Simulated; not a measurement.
# CH4F2NNb: a spread of methods and bases

Aim: run CH4F2NNb under a spread of inputs, and see what each costs and gives.

Computed with an electronic-structure code, Gaussian basis. Level: the settings change from run to run.

1 further run of the same task is left out (for a known fault of the program).

## 1. The relaxed structure

An earlier PBE0-D4 in a triple-zeta def2 set relaxation fixed the geometry. Nb takes a core potential in def2 sets; no spin-orbit term is included.

SMILES `[CH3][Nb](=[NH])([F])[F]`, 9 atoms, charge 0, spin multiplicity 1.

Atoms are counted from 1 here; the program's logs count them from 0.

Bond lengths: C1–Nb2 2.140 Å, C1–H6 1.094 Å, C1–H7 1.097 Å, C1–H8 1.094 Å, Nb2–N3 1.735 Å, Nb2–F4 1.872 Å, Nb2–F5 1.872 Å, N3–H9 1.009 Å. Angles: Nb2–C1–H6 110.7°, Nb2–C1–H7 109.4°, Nb2–C1–H8 110.6°, H6–C1–H7 109.1°, H6–C1–H8 107.9°, H7–C1–H8 109.1°, C1–Nb2–N3 102.4°, C1–Nb2–F4 108.4°, C1–Nb2–F5 108.4°, N3–Nb2–F4 110.0°, N3–Nb2–F5 110.0°, F4–Nb2–F5 116.6°, Nb2–N3–H9 174.4°.

Coordinates:

```
C    -1.2578    0.1363   -0.4351
Nb    0.8673    0.0272   -0.2123
N     1.0455   -0.4031    1.4595
F     1.5067   -1.3547   -1.3019
F     1.5821    1.7310   -0.5156
H    -1.7220   -0.8238   -0.1929
H    -1.5019    0.4017   -1.4706
H    -1.6773    0.8912    0.2359
H     1.2459   -0.6521    2.4162
```

## 2. r2SCAN/ANO-RCC-VTZP

Options: atoms shaken by 0.15 Å.

Contents of in.yaml:

```yaml
crystal:
  periodic: [false, false, false]
  atoms:
    - {symbol: C, position_ang: [-1.340464, -0.077757, -0.156255]}
    - {symbol: Nb, position_ang: [0.591295, 0.044131, -0.340238]}
    - {symbol: N, position_ang: [1.080964, -0.265948, 1.285452]}
    - {symbol: F, position_ang: [1.617370, -1.434972, -1.480921]}
    - {symbol: F, position_ang: [1.526399, 1.879929, -0.511673]}
    - {symbol: H, position_ang: [-1.635476, -1.021216, -0.162780]}
    - {symbol: H, position_ang: [-1.503360, 0.555576, -1.553571]}
    - {symbol: H, position_ang: [-1.304356, 0.910789, 0.206660]}
    - {symbol: H, position_ang: [1.367237, -0.560913, 2.409561]}
basis:
  gaussian: {orbitals: ANO-RCC-VTZP}
hamiltonian: {xc: {name: r2SCAN}}
output: {forces: true}
```

Command:

```
$ dft run in.yaml --threads 4 --pin off --events-out ev --progress --plain --max-ram 10444MiB
```

Log (excerpt; [...] marks lines left out):

```text
Functional definition: r2SCAN
  name "r2SCAN"
  cite "Furness, Kaplan, Ning, Perdew & Sun, J. Phys. Chem. Lett. 11, 8208 (2020) doi:10.1021/acs.jpclett.0c02405"
  cite "Furness, Kaplan, Ning, Perdew & Sun, J. Phys. Chem. Lett. 11, 9248 (2020) doi:10.1021/acs.jpclett.0c03077"
  parent r2scan
[...]
1696 factors; their error is unknown
[...]
mean field -111964.90631182 eV, -4114.6344144199 hartree, gradient 6.5e-5 eV, S^2 0.000000; 0 other end points of the search recorded, 0 dependent functions left out
[...]
reference -111964.90633699 eV, -4114.6344153449 hartree; 38, 38 occupied and 206, 206 virtual orbitals, 1696 factors
Total energy: -111964.90633699 eV, -4114.6344153449 hartree
Relativity: scalar
Atom 0 at    -1.340464    -0.077757    -0.156255 Å, force     0.166570     4.891639    -5.314279 eV/Å
Atom 1 at     0.591295     0.044131    -0.340238 Å, force     8.237024     0.443248    -2.459754 eV/Å
Atom 2 at     1.080964    -0.265948     1.285452 Å, force     0.767633    -1.786899     4.785864 eV/Å
Atom 3 at     1.617370    -1.434972    -1.480921 Å, force    -2.005384     2.300105     1.693497 eV/Å
Atom 4 at     1.526399     1.879929    -0.511673 Å, force    -1.894676    -2.263060    -0.141841 eV/Å
Atom 5 at    -1.635476    -1.021216    -0.162780 Å, force    -2.785168    -3.542753     0.840748 eV/Å
Atom 6 at    -1.503360     0.555576    -1.553571 Å, force     0.385411    -2.075626     2.934389 eV/Å
Atom 7 at    -1.304356     0.910789     0.206660 Å, force    -1.725522     0.801787     2.076183 eV/Å
Atom 8 at     1.367237    -0.560913     2.409561 Å, force    -1.145887     1.231560    -4.414807 eV/Å
Dipole moment:    -0.837432    -0.092024     0.431212 e Å
```

Run time: 10 s. Hardware: 4 threads of Intel Xeon Platinum 8375C at 2.90GHz, shared host; peak memory 0.58 GiB.

Largest force 8.608 eV/Å, dipole 4.55 D.

## 3. PBEsol/def2-SVP

This run has coordinates scaled by 1.25, relativity set to scalar.

Contents of in.yaml:

```yaml
crystal:
  periodic: [false, false, false]
  atoms:
    - {symbol: C, position_ang: [-1.572260, 0.170374, -0.543918]}
    - {symbol: Nb, position_ang: [1.084172, 0.034004, -0.265410]}
    - {symbol: N, position_ang: [1.306824, -0.503892, 1.824362]}
    - {symbol: F, position_ang: [1.883404, -1.693420, -1.627438]}
    - {symbol: F, position_ang: [1.977626, 2.163772, -0.644541]}
    - {symbol: H, position_ang: [-2.152460, -1.029740, -0.241123]}
    - {symbol: H, position_ang: [-1.877399, 0.502145, -1.838311]}
    - {symbol: H, position_ang: [-2.096618, 1.113999, 0.294825]}
    - {symbol: H, position_ang: [1.557335, -0.815117, 3.020305]}
basis:
  gaussian: {orbitals: def2-SVP}
hamiltonian: {xc: {name: PBEsol}, pseudopotentials: {relativity: scalar}}
output: {forces: true}
```

Same command.

Log (excerpt; [...] marks lines left out):

```text
Functional definition: PBEsol
  name "PBEsol"
  cite "Perdew et al., Phys. Rev. Lett. 100, 136406 (2008) doi:10.1103/PhysRevLett.100.136406"
  cite "Perdew, Burke & Ernzerhof, Phys. Rev. Lett. 77, 3865 (1996) doi:10.1103/PhysRevLett.77.3865"
  parent pbesol
[...]
1135 factors; their error is unknown
[...]
mean field -9534.19086924 eV, -350.3750519380 hartree, gradient 2.9e-5 eV, S^2 0.000000; 0 other end points of the search recorded, 0 dependent functions left out
[...]
reference -9534.19094470 eV, -350.3750547110 hartree; 24, 24 occupied and 83, 83 virtual orbitals, 1135 factors
Total energy: -9534.19094470 eV, -350.3750547110 hartree
Relativity: scalar
Atom 0 at    -1.572260     0.170374    -0.543918 Å, force    -1.438368     0.065629    -0.099696 eV/Å
Atom 1 at     1.084172     0.034004    -0.265410 Å, force     1.454271    -1.014729     3.843904 eV/Å
Atom 2 at     1.306824    -0.503892     1.824362 Å, force    -0.053459     0.793866    -3.115363 eV/Å
Atom 3 at     1.883404    -1.693420    -1.627438 Å, force    -1.695907     3.543376     2.792357 eV/Å
Atom 4 at     1.977626     2.163772    -0.644541 Å, force    -1.889050    -4.365263     0.776966 eV/Å
Atom 5 at    -2.152460    -1.029740    -0.241123 Å, force     1.838925     3.597853    -0.918023 eV/Å
Atom 6 at    -1.877399     0.502145    -1.838311 Å, force     0.993351    -0.994474     3.871541 eV/Å
Atom 7 at    -2.096618     1.113999     0.294825 Å, force     1.670491    -2.828261    -2.523871 eV/Å
Atom 8 at     1.557335    -0.815117     3.020305 Å, force    -0.880254     1.202004    -4.627813 eV/Å
Dipole moment:    -0.425286    -0.107605     0.463074 e Å
```

It took 1 s on 4 threads of Intel Xeon Platinum 8375C at 2.90GHz, shared host.

Largest force 4.862 eV/Å, dipole 3.06 D.

## 4. HSE06/def2-SVPD

Set apart from the defaults: charge -1, multiplicity 2.

Contents of in.yaml:

```yaml
crystal:
  periodic: [false, false, false]
  atoms:
    - {symbol: C, position_ang: [-1.257808, 0.136299, -0.435134]}
    - {symbol: Nb, position_ang: [0.867338, 0.027203, -0.212328]}
    - {symbol: N, position_ang: [1.045459, -0.403114, 1.459490]}
    - {symbol: F, position_ang: [1.506723, -1.354736, -1.301950]}
    - {symbol: F, position_ang: [1.582101, 1.731017, -0.515633]}
    - {symbol: H, position_ang: [-1.721968, -0.823792, -0.192898]}
    - {symbol: H, position_ang: [-1.501919, 0.401716, -1.470649]}
    - {symbol: H, position_ang: [-1.677295, 0.891199, 0.235860]}
    - {symbol: H, position_ang: [1.245868, -0.652094, 2.416244]}
basis:
  gaussian: {orbitals: def2-SVPD}
total_charge: -1
magnetization: {spin_polarized: true, initial_magnetization: 1}
hamiltonian: {xc: {name: HSE06}}
```

Launched as before.

Log (excerpt; [...] marks lines left out):

```text
Functional definition: HSE06
  name "HSE06"
  cite "Heyd, Scuseria & Ernzerhof, J. Chem. Phys. 118, 8207 (2003) doi:10.1063/1.1564060"
  cite "Krukau, Vydrov, Izmaylov & Scuseria, J. Chem. Phys. 125, 224106 (2006) doi:10.1063/1.2404663"
  cite "Heyd & Scuseria, J. Chem. Phys. 120, 7274 (2004) doi:10.1063/1.1668634"
  cite "Ernzerhof & Perdew, J. Chem. Phys. 109, 3313 (1998) doi:10.1063/1.476928"
  cite "Perdew, Burke & Ernzerhof, Phys. Rev. Lett. 77, 3865 (1996) doi:10.1103/PhysRevLett.77.3865"
  parent pbe
[...]
  # The whole range is PBE's own exchange, as in plane waves. The composition of these papers is wPBEh.
[...]
1292 factors; their error is unknown
154 factors; integrals over basis functions are off by at most 5.3e-7 eV
[...]
mean field -9566.09816554 eV, -351.5476234492 hartree, gradient 1.5e-5 eV, S^2 0.754176; 7 other end points of the search recorded, 0 dependent functions left out
reference -9566.09823198 eV, -351.5476258911 hartree; 25, 24 occupied and 127, 128 virtual orbitals, 1292 factors
Total energy: -9566.09823198 eV, -351.5476258911 hartree
```

It took 13 s on 4 threads of Intel Xeon Platinum 8375C at 2.90GHz, shared host; peak memory 0.6 GiB.

⟨S²⟩ 0.754.

## 5. B3LYP/def2-mTZVPP

Set apart from the defaults: atoms shaken by 0.15 Å, density fitting with def2-universal-jkfit, D3(BJ) with three-body dispersion.

Contents of in.yaml:

```yaml
crystal:
  periodic: [false, false, false]
  atoms:
    - {symbol: C, position_ang: [-1.338917, 0.111838, -0.417958]}
    - {symbol: Nb, position_ang: [0.849352, -0.015102, -0.161280]}
    - {symbol: N, position_ang: [0.914566, -0.384577, 1.477294]}
    - {symbol: F, position_ang: [1.603956, -1.319246, -1.342211]}
    - {symbol: F, position_ang: [1.251657, 1.688325, -0.616702]}
    - {symbol: H, position_ang: [-1.635621, -0.728707, -0.216671]}
    - {symbol: H, position_ang: [-1.445455, 0.180481, -1.516509]}
    - {symbol: H, position_ang: [-1.841078, 0.864219, 0.341034]}
    - {symbol: H, position_ang: [1.083832, -0.919914, 2.314036]}
basis:
  gaussian: {orbitals: def2-mTZVPP, fitting: {mean_field: def2-universal-jkfit}}
hamiltonian: {xc: {name: B3LYP}, dispersion: d3bjatm}
output: {forces: true}
```

Launched as before.

Log (excerpt; [...] marks lines left out):

```text
Functional definition: B3LYP
  name "B3LYP"
  cite "Stephens, Devlin, Chabalowski & Frisch, J. Phys. Chem. 98, 11623 (1994) doi:10.1021/j100096a001"
  cite "Becke, Phys. Rev. A 38, 3098 (1988) doi:10.1103/PhysRevA.38.3098"
  cite "Lee, Yang & Parr, Phys. Rev. B 37, 785 (1988) doi:10.1103/PhysRevB.37.785"
  cite "Vosko, Wilk & Nusair, Can. J. Phys. 58, 1200 (1980) doi:10.1139/p80-159"
[...]
633 factors; integrals over basis functions are off by at most 1.6e0 eV
[...]
mean field -9583.26994426 eV, -352.1786746779 hartree, gradient 7.7e-5 eV, S^2 0.000000; 0 other end points of the search recorded, 0 dependent functions left out
[...]
reference -9583.27026138 eV, -352.1786863319 hartree; 24, 24 occupied and 120, 120 virtual orbitals, 633 factors
Total energy: -9583.60020038 eV, -352.1908113665 hartree
Atom 0 at    -1.338917     0.111838    -0.417958 Å, force     3.263187     9.050282    -1.132402 eV/Å
Atom 1 at     0.849352    -0.015102    -0.161280 Å, force    -1.882721    -1.308361    -4.695011 eV/Å
Atom 2 at     0.914566    -0.384577     1.477294 Å, force     0.625570    -1.111573     4.665403 eV/Å
Atom 3 at     1.603956    -1.319246    -1.342211 Å, force    -0.040301    -0.231013     0.137970 eV/Å
Atom 4 at     1.251657     1.688325    -0.616702 Å, force     1.024080     3.015814    -0.243693 eV/Å
Atom 5 at    -1.635621    -0.728707    -0.216671 Å, force    -3.529650    -9.343364     2.599428 eV/Å
Atom 6 at    -1.445455     0.180481    -1.516509 Å, force    -0.420686     0.972493     0.458451 eV/Å
Atom 7 at    -1.841078     0.864219     0.341034 Å, force     0.959921    -1.147612    -2.106374 eV/Å
Atom 8 at     1.083832    -0.919914     2.314036 Å, force     0.000601     0.103335     0.316227 eV/Å
Dipole moment:    -0.116722    -0.156444     0.271346 e Å
```

Run time: 1.8 s. Hardware: 4 threads of Intel Xeon Platinum 8375C at 2.90GHz, shared host.

Largest force 10.321 eV/Å, dipole 1.61 D.

## 6. wB97X-V/def2-SVPD

Set apart from the defaults: density fitting with def2-universal-jkfit, a point charge of -1.00 e beside it.

Contents of in.yaml:

```yaml
crystal:
  periodic: [false, false, false]
  atoms:
    - {symbol: C, position_ang: [-1.257808, 0.136299, -0.435134]}
    - {symbol: Nb, position_ang: [0.867338, 0.027203, -0.212328]}
    - {symbol: N, position_ang: [1.045459, -0.403114, 1.459490]}
    - {symbol: F, position_ang: [1.506723, -1.354736, -1.301950]}
    - {symbol: F, position_ang: [1.582101, 1.731017, -0.515633]}
    - {symbol: H, position_ang: [-1.721968, -0.823792, -0.192898]}
    - {symbol: H, position_ang: [-1.501919, 0.401716, -1.470649]}
    - {symbol: H, position_ang: [-1.677295, 0.891199, 0.235860]}
    - {symbol: H, position_ang: [1.245868, -0.652094, 2.416244]}
basis:
  gaussian: {orbitals: def2-SVPD, fitting: {mean_field: def2-universal-jkfit}, point_charges: [{charge: -1.00, position_ang: [6.157, 0.582, 0.753]}]}
hamiltonian: {xc: {name: wB97X-V}}
```

The command is unchanged.

Log (excerpt; [...] marks lines left out):

```text
Functional definition: wB97X-V
  name "wB97X-V"
  cite "Mardirossian & Head-Gordon, Phys. Chem. Chem. Phys. 16, 9904 (2014) doi:10.1039/C3CP54374A"
  cite "Becke, J. Chem. Phys. 107, 8554 (1997) doi:10.1063/1.475007"
  cite "Vydrov & Van Voorhis, J. Chem. Phys. 133, 244103 (2010) doi:10.1063/1.3521275"
[...]
      + integral(e_c_pw_opposite_spin*poly(b97_u_opposite, cos0, cos1)) + vv10(b, c)
633 factors; integrals over basis functions are off by at most 2.3e-1 eV
633 factors; integrals over basis functions are off by at most 1.4e-5 eV
[...]
mean field -9571.41091631 eV, -351.7428634390 hartree, gradient 6.3e-5 eV, S^2 0.000000; 0 other end points of the search recorded, 0 dependent functions left out
reference -9571.41091325 eV, -351.7428633266 hartree; 24, 24 occupied and 128, 128 virtual orbitals, 633 factors
Total energy: -9571.41091325 eV, -351.7428633266 hartree
```

It took 5.5 s on 4 threads of Intel Xeon Platinum 8375C at 2.90GHz, shared host; peak memory 0.45 GiB.

## 7. wB97X/def2-TZVPD

Options: the search for lower states set to full.

in.yaml, as its differences from that of step 6:

```diff
@@ -13,3 +13,5 @@
 basis:
-  gaussian: {orbitals: def2-SVPD, fitting: {mean_field: def2-universal-jkfit}, point_charges: [{charge: -1.00, position_ang: [6.157, 0.582, 0.753]}]}
-hamiltonian: {xc: {name: wB97X-V}}
+  gaussian: {orbitals: def2-TZVPD}
+hamiltonian: {xc: {name: wB97X}}
+scf: {lower_state_search: full}
+output: {forces: true}
```

The command is unchanged.

Log (excerpt; [...] marks lines left out):

```text
Functional definition: wB97X
  name "wB97X"
  cite "Chai & Head-Gordon, J. Chem. Phys. 128, 084106 (2008) doi:10.1063/1.2834918"
  cite "Becke, J. Chem. Phys. 107, 8554 (1997) doi:10.1063/1.475007"
[...]
  # The coefficients of nought are those of the uniform gas.
[...]
      + exact_x_lr(omega)
[...]
      + integral(e_c_pw_opposite_spin*poly(b97_u_opposite, 1, cos1, cos2, cos3, cos4))
1293 factors; their error is unknown
423 factors; integrals over basis functions are off by at most 1.9e-5 eV
[...]
mean field -9582.53300465 eV, -352.1515926469 hartree, gradient 8.5e-5 eV, S^2 0.000000; 2 other end points of the search recorded, 0 dependent functions left out
[...]
reference -9582.53294848 eV, -352.1515905826 hartree; 24, 24 occupied and 206, 206 virtual orbitals, 1293 factors
Total energy: -9582.53294848 eV, -352.1515905826 hartree
Atom 0 at    -1.257808     0.136299    -0.435134 Å, force    -0.068345     0.017707    -0.063211 eV/Å
Atom 1 at     0.867338     0.027203    -0.212328 Å, force    -0.082040    -0.142979     0.569115 eV/Å
Atom 2 at     1.045459    -0.403114     1.459490 Å, force     0.018284     0.041905    -0.166416 eV/Å
Atom 3 at     1.506723    -1.354736    -1.301950 Å, force     0.077499    -0.173484    -0.191122 eV/Å
Atom 4 at     1.582101     1.731017    -0.515633 Å, force     0.087737     0.239947    -0.085985 eV/Å
Atom 5 at    -1.721968    -0.823792    -0.192898 Å, force     0.003236     0.040723    -0.021292 eV/Å
Atom 6 at    -1.501919     0.401716    -1.470649 Å, force    -0.027803    -0.010482     0.045871 eV/Å
Atom 7 at    -1.677295     0.891199     0.235860 Å, force     0.001289    -0.026324    -0.037593 eV/Å
Atom 8 at     1.245868    -0.652094     2.416244 Å, force    -0.009856     0.012987    -0.049368 eV/Å
Dipole moment:    -0.220213    -0.030884     0.142316 e Å
```

Run time: 15 s. Hardware: 4 threads of Intel Xeon Platinum 8375C at 2.90GHz, shared host; peak memory 0.89 GiB.

Largest force 0.593 eV/Å, dipole 1.27 D.

## 8. B3LYP5/def2-mTZVP

Options: charge +1, multiplicity 2, a grid of angular degree 11.

in.yaml, as its differences from that of step 7:

```diff
@@ -13,5 +13,6 @@
 basis:
-  gaussian: {orbitals: def2-TZVPD}
-hamiltonian: {xc: {name: wB97X}}
-scf: {lower_state_search: full}
+  gaussian: {orbitals: def2-mTZVP, final_grid: {core_spheres: 5, valence_spheres: 4, degree: 11}}
+total_charge: 1
+magnetization: {spin_polarized: true, initial_magnetization: 1}
+hamiltonian: {xc: {name: B3LYP5}}
 output: {forces: true}
```

The command is unchanged.

Log (excerpt; [...] marks lines left out):

```text
Functional definition: B3LYP5
  name "B3LYP5"
  cite "Stephens, Devlin, Chabalowski & Frisch, J. Phys. Chem. 98, 11623 (1994) doi:10.1021/j100096a001"
  cite "Becke, Phys. Rev. A 38, 3098 (1988) doi:10.1103/PhysRevA.38.3098"
  cite "Lee, Yang & Parr, Phys. Rev. B 37, 785 (1988) doi:10.1103/PhysRevB.37.785"
  cite "Vosko, Wilk & Nusair, Can. J. Phys. 58, 1200 (1980) doi:10.1139/p80-159"
[...]
1146 factors; integrals over basis functions are off by at most 1.0e-3 eV
[...]
mean field -9569.17457915 eV, -351.6606795642 hartree, gradient 4.1e-6 eV, S^2 0.769530; 4 other end points of the search recorded, 0 dependent functions left out
[...]
reference -9569.17482732 eV, -351.6606886845 hartree; 24, 23 occupied and 97, 98 virtual orbitals, 1146 factors
Total energy: -9569.17482732 eV, -351.6606886845 hartree
Atom 0 at    -1.257808     0.136299    -0.435134 Å, force    -0.952425     0.052553    -0.772493 eV/Å
Atom 1 at     0.867338     0.027203    -0.212328 Å, force    -0.367402     1.450751    -4.923440 eV/Å
Atom 2 at     1.045459    -0.403114     1.459490 Å, force     0.921316    -0.819578     4.240629 eV/Å
Atom 3 at     1.506723    -1.354736    -1.301950 Å, force    -0.313684     0.504801     0.400952 eV/Å
Atom 4 at     1.582101     1.731017    -0.515633 Å, force    -0.157841    -0.716749     0.155836 eV/Å
Atom 5 at    -1.721968    -0.823792    -0.192898 Å, force     0.319447    -0.288180     0.038926 eV/Å
Atom 6 at    -1.501919     0.401716    -1.470649 Å, force     0.090408    -0.035506     0.051799 eV/Å
Atom 7 at    -1.677295     0.891199     0.235860 Å, force     0.386376     0.211122     0.152315 eV/Å
Atom 8 at     1.245868    -0.652094     2.416244 Å, force     0.073806    -0.359213     0.655476 eV/Å
Dipole moment:    -0.585794    -0.158424     0.688157 e Å
```

Wall time 6 s (4 threads of Intel Xeon Platinum 8375C at 2.90GHz, shared host); peak memory 0.35 GiB.

Largest force 5.146 eV/Å, ⟨S²⟩ 0.770.

## 9. The runs in one table

| level | charge | multiplicity | geometry | functions | energy (eV) | time |
| --- | --- | --- | --- | --- | --- | --- |
| r2SCAN/ANO-RCC-VTZP | 0 | 1 | shaken | 244 | -111964.906 | 10 s |
| PBEsol/def2-SVP | 0 | 1 | scaled | 107 | -9534.191 | 1 s |
| HSE06/def2-SVPD | -1 | 2 | relaxed | 152 | -9566.098 | 13 s |
| B3LYP/def2-mTZVPP | 0 | 1 | shaken | 144 | -9583.600 | 1.8 s |
| wB97X-V/def2-SVPD | 0 | 1 | relaxed, point charge | 152 | -9571.411 | 5.5 s |
| wB97X/def2-TZVPD | 0 | 1 | relaxed | 230 | -9582.533 | 15 s |
| B3LYP5/def2-mTZVP | 1 | 2 | relaxed | 121 | -9569.175 | 6 s |

## 10. Outcome

| quantity | value |
| --- | --- |
| runs | 7 |
| quickest | PBEsol/def2-SVP, 1 s |
| slowest | wB97X/def2-TZVPD, 15 s |

In words: The runs differ in state or geometry as well as level, so their energies can't be set against each other. wB97X/def2-TZVPD took 15 times as long as PBEsol/def2-SVP. The jobs differ in tasks and options as well as level. At the PBE0-D4/def2-TZVP geometry and in the same state, runs without warnings or point charges leave forces up to 0.59 eV/Å (wB97X/def2-TZVPD), against 10.3 eV/Å where the atoms were moved.
